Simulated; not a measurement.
# EuAgP: one candidate of a structure search, part 2 of 2

Aim: relax a trial structure of EuAgP and see where it ends.

DFT PBE, scalar-relativistic, plane waves, PAW. Earlier steps stand in the parts before.

### Step 4. Relaxation on the finer mesh

The end of the coarse run is made exact in the group found at a tolerance of 0.06 Å and reduced to its primitive cell.

Contents of input.yaml:

```yaml
crystal:
  lattice:
    - [4.1242413556, 0.0, 0.0]
    - [0.0, 4.1242413556, 0.0]
    - [0.0, 0.0, 4.8200154578]
  atoms:
    - { symbol: Eu, position: [0.0, 0.0, 0.0], spin: 7.29 }
    - { symbol: Ag, position: [0.5, 0.5, 0.5] }
    - { symbol: P, position: [0.5, 0.5, 0.0] }
basis:
  ecutwfc: 420
kpoints:
  mp_grid: { grid: [12, 12, 10] }
hamiltonian:
  xc: pbe
scf:
  occupations: { method: gaussian, width: 0.1 }
output:
  forces: true
  stress: true
  eigenvalues: true
  populations: true
magnetization:
  spin_polarized: true
relax:
  adjacent_minimum: "off"
  f_tol: 0.01
  max_steps: 80
  cell: { stress_tol: 0.05 }
```

The run is started by

```console
dft run input.yaml --threads 1 --pin off --max-ram 2560MiB --backend cpu --events-out ev --progress --plain --runs-dir out
```

Output (excerpt; [...] marks lines left out):

```text
Warning: where an SCF of this run starts from atoms to list the orders of its open shells, Eu (site 0, from 0) starts with 6.32 μB on its 4f shell and 0.68 μB on its 5d shell, in the place of the 7.29 μB that the deck gives it: its open shells can hold no more by Hund's first rule. To [...]
Warning: RAYON_NUM_THREADS=1 ignored (pool sized by the plan → 1); use --threads N
Eu: projections on atomic orbitals take those of the free atom [Kr 4d10] 4f7 5s2 5p6 5d0 6s2, of charge +0.00 (hamiltonian.pseudopotentials.projection_atoms); the dataset's partial waves leave at most 1.0e-3 of an orbital's norm unspanned inside its sphere
[...]
Pseudopotentials: kind: paw
Pseudopotential: Eu, paw, valence charge 17, recommended cutoff 420 eV (normal), Eu.paw
Pseudopotential: Ag, paw, valence charge 19, recommended cutoff 420 eV (normal), Ag.paw
Pseudopotential: P, paw, valence charge 5, recommended cutoff 420 eV (normal), P.paw
Functional definition: PBE
[...]
Crystal: 3 atoms, lattice volume = 81.985 Å³
[...]
  atom   1  Eu     0.00000000    -0.00000000     0.00000000
  atom   2  Ag    -0.00000000    -0.00000000     0.00000000
  atom   3  P      0.00000000    -0.00000000     0.00000000
[...]
--- Stress (GPa, compression-positive) ---
       -0.017518       0.000000       0.000000
        0.000000      -0.017518       0.000000
        0.000000       0.000000      -0.015033
  P = ⅓ Tr σ = -0.0167 GPa (-0.167 kbar)
--- Band table (eV; the first three rows and the last of 336) ---
[...]
--- Relaxed structure (2 steps of the walk, 2 accepted, 1 SCFs on fresh bases) ---
  F+E_penalty+E_count = -17114.55354518 eV   max|allowed force component| = 5.414e-28 eV/Å   (the final SCF, on the basis selected at the relaxed cell)
  cell:  # Å, volume = 82.1818 Å³
    - [4.1290027173139086, 0.0, 0.0]
    - [0.0, 4.1290027173139086, 0.0]
    - [0.0, 0.0, 4.820422142508617]
  atoms:
    - { symbol: Eu, position: [7.372536648463514e-37, 9.120663895006408e-38, 0.0] }
    - { symbol: Ag, position: [0.5, 0.5, 0.5000000000000001] }
    - { symbol: P, position: [0.5, 0.5, 0.0] }
--- Löwdin populations: 3 sites ---
  site symbol       q [e]    m [muB]
     0     Eu     16.9045     6.9131
     1     Ag     18.4900     0.0005
     2      P      5.4809    -0.1446
  spilling = 0.003039 (of n_electrons = 41.000000)
```

Wall time 12 min (1 thread of Intel Xeon at 2.50GHz (Skylake/Cascade Lake), shared host); peak memory 0.84 GiB.

Relaxation path:

| step | energy from step 1 (eV/cell) | largest force component (eV/Å) | pressure (GPa) | volume (Å³) |
| --- | --- | --- | --- | --- |
| 1 | 0.0000 | 0.0000 | 0.08 | 81.99 |
| 2 | 0.0000 | 0.0000 | -0.02 | 82.18 |
| 3 | -0.0001 | 0.0000 | -0.02 | 82.18 |

Step 1 is the start. Step 3 repeats the geometry before it on a plane-wave basis chosen anew for that cell, so its energy need not be comparable with the rows above.

|  | before | after | change |
| --- | --- | --- | --- |
| a (Å) | 4.124 | 4.129 | +0.1 % |
| b (Å) | 4.124 | 4.129 | +0.1 % |
| c (Å) | 4.820 | 4.820 | 0.0 % |
| volume (Å³/atom) | 27.33 | 27.39 | +0.2 % |
| shortest distance (Å) | 2.410 | 2.410 | 0.0 % |
| space group (0.01 Å) | P4/mmm | P4/mmm | same |

Forces and stress were held to the start's 16 operations: a distortion of lower symmetry was not tested.

Site by site:

| atom | moment in the atom's sphere (μB) | Löwdin electrons |
| --- | --- | --- |
| Eu1 | 6.63 | 16.90 |
| Ag2 | -0.01 | 18.49 |
| P3 | -0.07 | 5.48 |

### Step 5. Changing settings: xc pbesol, ecutwfc left out

Contents of input.yaml:

```yaml
crystal:
  lattice:
    - [4.1290027173, 0.0, 0.0]
    - [0.0, 4.1290027173, 0.0]
    - [0.0, 0.0, 4.8204221425]
  atoms:
    - { symbol: Eu, position: [0.0, 0.0, 0.0], spin: 7.29 }
    - { symbol: Ag, position: [0.5, 0.5, 0.5] }
    - { symbol: P, position: [0.5, 0.5, 0.0] }
kpoints:
  mp_grid: { grid: [12, 12, 10] }
hamiltonian:
  xc: pbesol
scf:
  occupations: { method: gaussian, width: 0.1 }
output:
  forces: true
  eigenvalues: true
  stress: true
magnetization:
  spin_polarized: true
```

The run is started by

```console
dft run input.yaml --threads 1 --pin off --max-ram 2560MiB --backend cpu --events-out ev --progress --plain --runs-dir out
```

Output (excerpt; [...] marks lines left out):

```text
Warning: where an SCF of this run starts from atoms to list the orders of its open shells, Eu (site 0, from 0) starts with 6.32 μB on its 4f shell and 0.68 μB on its 5d shell, in the place of the 7.29 μB that the deck gives it: its open shells can hold no more by Hund's first rule. To [...]
Warning: RAYON_NUM_THREADS=1 ignored (pool sized by the plan → 1); use --threads N
[...]
Pseudopotentials: kind: paw
Pseudopotential: Eu, paw, valence charge 17, recommended cutoff 420 eV (normal), Eu.paw
Pseudopotential: Ag, paw, valence charge 19, recommended cutoff 420 eV (normal), Ag.paw
Pseudopotential: P, paw, valence charge 5, recommended cutoff 420 eV (normal), P.paw
Functional definition: PBEsol
[...]
Crystal: 3 atoms, lattice volume = 82.182 Å³
Basis set: ecut = 420 eV, 1609 PW (Γ), exchange–correlation on 60×60×72 points (8 copies of the dense FFT grid, shifted against one another)
Bands: 29, of which v1, the nominal top of the filled ones, is band 21 counted from 1 (20 counted from 0)
Symmetry: 16 space group operations
[...]
SCF converged after 14 iterations
Magnetization: 6.7927 μB (23.8963 up, 17.1037 down)
Absolute magnetization: 6.9927 μB (∫|ρ↑−ρ↓|, with the PAW one-centre terms)
Spin contamination: 0.0631 ħ² per cell (⟨S²⟩ above its minimum at these occupations)
Per-site moments (μB) at R_I (Å): [(6.626683806696784, 1.204353901137961), (-0.00771452805115817, 0.994212066890625), (-0.07048295932543461, 0.994212066890625)]
Free energy (F): -16928.397540 eV
[...]
E sigma→0 (E₀):  -16928.392079 eV
Entropy (-TS):   -0.010922 eV (-3.641 meV/atom)
Fermi energy:    9.312191 eV
[...]
--- Forces (eV/Å), atoms counted from 1 ---
  atom   1  Eu    -0.00000000    -0.00000000     0.00000000
  atom   2  Ag     0.00000000     0.00000000     0.00000000
  atom   3  P      0.00000000     0.00000000     0.00000000
[...]
--- Stress (GPa, compression-positive) ---
       -2.387676       0.000000       0.000000
        0.000000      -2.387676       0.000000
        0.000000       0.000000      -3.448443
  P = ⅓ Tr σ = -2.7413 GPa (-27.413 kbar)
--- Band table (eV; the first three rows and the last of 336) ---
[...]
```

Wall time 3.8 min (1 thread of Intel Xeon at 2.50GHz (Skylake/Cascade Lake), shared host); peak memory 0.84 GiB.

| run | ending | energy change | pressure (GPa) | gap (eV) | abs. moment (μB) | force (eV/Å) | cycles | time |
| --- | --- | --- | --- | --- | --- | --- | --- | --- |
| step 4 | converged | - | 0.0 | 0.00 | 7.00 | 0.00 | - | 12 min |
| variant | converged | not comparable | -2.7 | 0.00 | 6.99 | 0.00 | 14 | 3.8 min |

Total energies don't compare across a change of functional; the pressure goes from 0.0 to -2.7 GPa. At this fixed cell a lower pressure means that this functional prefers a smaller volume than the reference.

### Step 6. Results

The summary covers parts 1 to 2. Changes of volume or cell count from the first structure of part 1.

```
                              quantity                                                                      value
symmetry at the end (tolerance 0.05 Å)                                               space group P4/mmm (No. 123)
                     conventional cell  a = 4.129 Å, b = 4.129 Å, c = 4.820 Å, α = 90.00°, β = 90.00°, γ = 90.00°
                                volume                                                              27.39 Å³/atom
     energy over the elements, black P                                                              -0.62 eV/atom
                       gap on the mesh                                                               none (metal)
                          total moment                                                               6.79 μB/cell
```

What this shows: The symmetry goes from space group Pmmm (No. 47) to space group P4/mmm (No. 123), and the volume per atom grows by 25.4 % from the first guess. It lies below the elements, which doesn't yet make it stable: competing phases were not computed in this session. No finished test with a distortion of lower symmetry is shown, so the end may be a saddle point. The runs treat Eu without spin-orbit coupling. The open f shell has no Hubbard U here, which places its levels poorly. Other magnetic orders were not searched.
